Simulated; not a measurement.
**AlSiB2H4Cl: inputs that go wrong**

4 inputs were typed for AlSiB2H4Cl. Each is run as it stands; the log then has to tell whether the result can be used.

Computed with an electronic-structure code, Gaussian basis. Level: the settings change from run to run.

### Step 1. The relaxed structure

An earlier PBE0-D4/def2-TZVP relaxation fixed the geometry.

SMILES `[SiH3][B]1[AlH][B]1Cl`, 9 atoms, charge 0, spin multiplicity 1.

Atoms are counted from 1 here; the program's logs count them from 0.

Bond lengths: Si1–B2 1.934 Å, Si1–H6 1.486 Å, Si1–H7 1.572 Å, Si1–H8 1.486 Å, B2–Al3 2.015 Å, B2–B4 1.482 Å, Al3–B4 2.254 Å, Al3–H9 1.574 Å, B4–Cl5 1.715 Å. Angles: B2–Si1–H6 119.3°, B2–Si1–H7 101.4°, B2–Si1–H8 119.3°, H6–Si1–H7 101.9°, H6–Si1–H8 109.2°, H7–Si1–H8 101.8°, Si1–B2–Al3 81.1°, Si1–B2–B4 159.8°, Al3–B2–B4 78.7°, B2–Al3–B4 40.1°, B2–Al3–H9 179.3°, B4–Al3–H9 140.5°, B2–B4–Al3 61.2°, B2–B4–Cl5 177.1°, Al3–B4–Cl5 121.7°.

### Step 2. Input 1

in.yaml

```yaml
crystal:
  periodic: [false, false, false]
  atoms:
    - {symbol: Si, position_ang: [-0.824580, -0.994855, -0.820537]}
    - {symbol: B, position_ang: [-0.287650, 0.849732, -0.594574]}
    - {symbol: Al, position_ang: [0.749800, 0.035491, 0.928512]}
    - {symbol: B, position_ang: [0.384550, 2.042821, -0.028930]}
    - {symbol: Cl, position_ang: [1.124488, 3.471312, 0.564278]}
    - {symbol: H, position_ang: [-2.227327, -1.386423, -0.525474]}
    - {symbol: H, position_ang: [-0.041183, -1.693597, 0.350057]}
    - {symbol: H, position_ang: [-0.343917, -1.753222, -2.004550]}
    - {symbol: H, position_ang: [1.554218, -0.617360, 2.114117]}
basis:
  gaussian: {orbitals: aug-pcseg-2}
hamiltonian: {xc: {name: HSE06}, dispersion: d3bj}
accuracy: high
scf: {lower_state_search: light}
output: {forces: true}
```

On the command line:

```bash
$ dft run in.yaml --threads 2 --pin off --events-out ev --progress --plain --max-ram 4352MiB
```

Output:

```text
Functional definition: HSE06
  name "HSE06"
  cite "Heyd, Scuseria & Ernzerhof, J. Chem. Phys. 118, 8207 (2003) doi:10.1063/1.1564060"
  cite "Krukau, Vydrov, Izmaylov & Scuseria, J. Chem. Phys. 125, 224106 (2006) doi:10.1063/1.2404663"
  cite "Heyd & Scuseria, J. Chem. Phys. 120, 7274 (2004) doi:10.1063/1.1668634"
  cite "Ernzerhof & Perdew, J. Chem. Phys. 109, 3313 (1998) doi:10.1063/1.476928"
  cite "Perdew, Burke & Ernzerhof, Phys. Rev. Lett. 77, 3865 (1996) doi:10.1103/PhysRevLett.77.3865"
  parent pbe
  parameter a = 0.25
  parameter omega = 0.11/bohr
  # The whole range is PBE's own exchange, as in plane waves. The composition of these papers is wPBEh.
  exchange = pbe_x - a*pbe_x_sr(omega) + a*exact_x_sr(omega)
  correlation = pbe_c
5026 factors; integrals over basis functions are off by at most 3.5e-9 eV
Error: with its integrals the run needs 4.81 GiB of memory, and 4.25 GiB are given
refused for memory
```

It took 36 s on 2 threads of Arm Neoverse V1, shared host; peak memory 2.4 GiB.

**Diagnosis.** The line that matters: «with its integrals the run needs 4.81 GiB of memory, and 4.25 GiB are given» The run needs more memory than it was given. It asks for 4.81 GiB, and 4.25 GiB are there. 

### Step 3. Input 2

in.yaml

```yaml
crystal:
  periodic: [false, false, false]
  atoms:
    - {symbol: Si, position_ang: [-0.824580, -0.994855, -0.820537]}
    - {symbol: B, position_ang: [-0.287650, 0.849732, -0.594574]}
    - {symbol: Al, position_ang: [0.749800, 0.035491, 0.928512]}
    - {symbol: B, position_ang: [0.384550, 2.042821, -0.028930]}
    - {symbol: Cl, position_ang: [1.124488, 3.471312, 0.564278]}
    - {symbol: H, position_ang: [-2.227327, -1.386423, -0.525474]}
    - {symbol: H, position_ang: [-0.041183, -1.693597, 0.350057]}
    - {symbol: H, position_ang: [-0.343917, -1.753222, -2.004550]}
    - {symbol: H, position_ang: [1.554218, -0.617360, 2.114117]}
basis:
  gaussian: {orbitals: def2-mTZVPP, final_grid: {core_spheres: 1, valence_spheres: 1, degree: 3}}
total_charge: 1
magnetization: {spin_polarized: true, initial_magnetization: 1}
hamiltonian: {xc: {name: wB97M-V}}
scf: {lower_state_search: full}
```

The command is unchanged.

Output (excerpt; [...] marks lines left out):

```text
Functional definition: wB97M-V
  name "wB97M-V"
  cite "Mardirossian & Head-Gordon, J. Chem. Phys. 144, 214110 (2016) doi:10.1063/1.4952647"
  cite "Becke, J. Chem. Phys. 107, 8554 (1997) doi:10.1063/1.475007"
  cite "Vydrov & Van Voorhis, J. Chem. Phys. 133, 244103 (2010) doi:10.1063/1.3521275"
  # Of w^i u^j: cxij and so on, Table III.
[...]
  gx(w, u) = 1 - cx + cx01*u + cx10*w
  gss(w, u) = css00 + css04*u^4 + css10*w + css20*w^2 + css43*w^4*u^3
  gos(w, u) = cos00 + cos10*w + (cos20 + cos21*u)*w^2 + (cos60 + cos61*u)*w^6
[...]
      + integral(e_c_pw_mod_opposite_spin*gos(b97_w_opposite, b97_u_opposite)) + vv10(b, c)
1229 factors; integrals over basis functions are off by at most 9.4e-4 eV
340 factors; integrals over basis functions are off by at most 1.2e-5 eV
[...]
mean field -28393.34352061 eV, -1043.4361286830 hartree, gradient 6.7e-5 eV, S^2 0.766741; 4 other end points of the search recorded, 0 dependent functions left out
reference -28393.34379727 eV, -1043.4361388501 hartree; 29, 28 occupied and 105, 106 virtual orbitals, 1229 factors
Total energy: -28393.34379727 eV, -1043.4361388501 hartree
```

Run time: 71 s. Hardware: 2 threads of Arm Neoverse V1, shared host; peak memory 0.48 GiB.

What is wrong: It ended without an error, which proves nothing about the input. The integration grid is far too coarse. It also asks for charge 1 and multiplicity 2, another species or state than the molecule above. Its energy carries the error of the grid. To mend it, drop final_grid and take the default grid, and set charge and spin to those of the species named.

### Step 4. Input 3

in.yaml

```yaml
crystal:
  periodic: [false, false, false]
  atoms:
    - {symbol: Si, position_ang: [-0.824580, -0.994855, -0.820537]}
    - {symbol: B, position_ang: [-0.287650, 0.849732, -0.594574]}
    - {symbol: Al, position_ang: [0.749800, 0.035491, 0.928512]}
    - {symbol: B, position_ang: [0.384550, 2.042821, -0.028930]}
    - {symbol: Cl, position_ang: [1.124488, 3.471312, 0.564278]}
    - {symbol: H, position_ang: [-2.227327, -1.386423, -0.525474]}
    - {symbol: H, position_ang: [-0.041183, -1.693597, 0.350057]}
    - {symbol: H, position_ang: [-0.343917, -1.753222, -2.004550]}
    - {symbol: H, position_ang: [1.554218, -0.617360, 2.114117]}
basis:
  gaussian: {orbitals: cc-pVDZ, fitting: {mean_field: cc-pVTZ-jkfit}, nuclear_model: gaussian}
magnetization: {spin_polarized: true, initial_magnetization: 1}
hamiltonian: {xc: {name: wB97X-V}}
output: {forces: true}
```

The command is unchanged.

Output:

```text
Error: a molecule whose nuclei and cores have a total charge of 58 cannot have a net charge of 0 together with 1 unpaired electrons
```

Run time: 0.05 s. Hardware: 2 threads of Arm Neoverse V1, shared host.

Diagnosis: The program refused the input. The number of unpaired electrons doesn't fit the electron count. Fix: make charge and initial_magnetization agree: an even electron count takes an even number of unpaired electrons.

### Step 5. Input 4

in.yaml

```yaml
crystal:
  periodic: [false, false, false]
  atoms:
    - {symbol: Si, position_ang: [-0.577206, -0.696398, -0.574376]}
    - {symbol: B, position_ang: [-0.201355, 0.509839, -0.416201]}
    - {symbol: Al, position_ang: [0.524860, 0.024844, 0.557107]}
    - {symbol: B, position_ang: [0.269185, 1.429975, -0.017358]}
    - {symbol: Cl, position_ang: [0.674693, 2.429918, 0.338567]}
    - {symbol: H, position_ang: [-1.336396, -0.970496, -0.315285]}
    - {symbol: H, position_ang: [-0.024710, -1.185518, 0.245040]}
    - {symbol: H, position_ang: [-0.206350, -1.051933, -1.202730]}
    - {symbol: H, position_ang: [0.932531, -0.432152, 1.268470]}
basis:
  gaussian: {orbitals: def2-mTZVPP}
hamiltonian: {xc: {name: B2GP-PLYP}}
```

Same command.

Output (excerpt; [...] marks lines left out):

```text
Functional definition: B2GP-PLYP
  name "B2GP-PLYP"
  cite "Karton, Tarnopolsky, Lamère, Schatz & Martin, J. Phys. Chem. A 112, 12868 (2008) doi:10.1021/jp801805p"
  cite "Becke, Phys. Rev. A 38, 3098 (1988) doi:10.1103/PhysRevA.38.3098"
  cite "Lee, Yang & Parr, Phys. Rev. B 37, 785 (1988) doi:10.1103/PhysRevB.37.785"
[...]
1216 factors; integrals over basis functions are off by at most 7.5e-4 eV
[...]
mean field -28312.24887709 eV, -1040.4559555016 hartree, gradient 2.0e-6 eV, S^2 0.000000; 0 other end points of the search recorded, 0 dependent functions left out
17 core orbitals not correlated: weight in the atoms' cores, before any rotation towards them, 0.998 or more for the frozen orbitals, at most 0.001 for the correlated occupied ones
reference -28312.24899885 eV, -1040.4559599762 hartree; 12, 12 occupied and 105, 105 virtual orbitals, 1216 factors
second order -17.91930439 eV of doubles, -0.00000000 eV of singles
Total energy: -28318.69994843 eV, -1040.6930280007 hartree
```

Run time: 5.5 s. Hardware: 2 threads of Arm Neoverse V1, shared host; peak memory 0.29 GiB.

What is wrong: The run converged, but a converged run isn't a right one. The geometry is squeezed well below its size. The shortest distance is 0.81 Å (Si1–H8), against 1.48 Å in the relaxed molecule. Its energy is no property of the relaxed molecule. Cure: use the relaxed coordinates.

### Step 6. Summary

| input | level | ended | cause | time |
| --- | --- | --- | --- | --- |
| 1 | HSE06/aug-pcseg-2 | refused | the run needs more memory than it was given | 36 s |
| 2 | wB97M-V/def2-mTZVPP | converged | the integration grid is far too coarse | 71 s |
| 3 | wB97X-V/cc-pVDZ | refused | the number of unpaired electrons doesn't fit the electron count | 0.05 s |
| 4 | B2GP-PLYP/def2-mTZVPP | converged | the geometry is squeezed well below its size | 5.5 s |

In words: 2 refused, 2 converged. The dangerous case is the input that converges on a wrong geometry, charge, spin, basis or grid: often only a look at the input shows it.
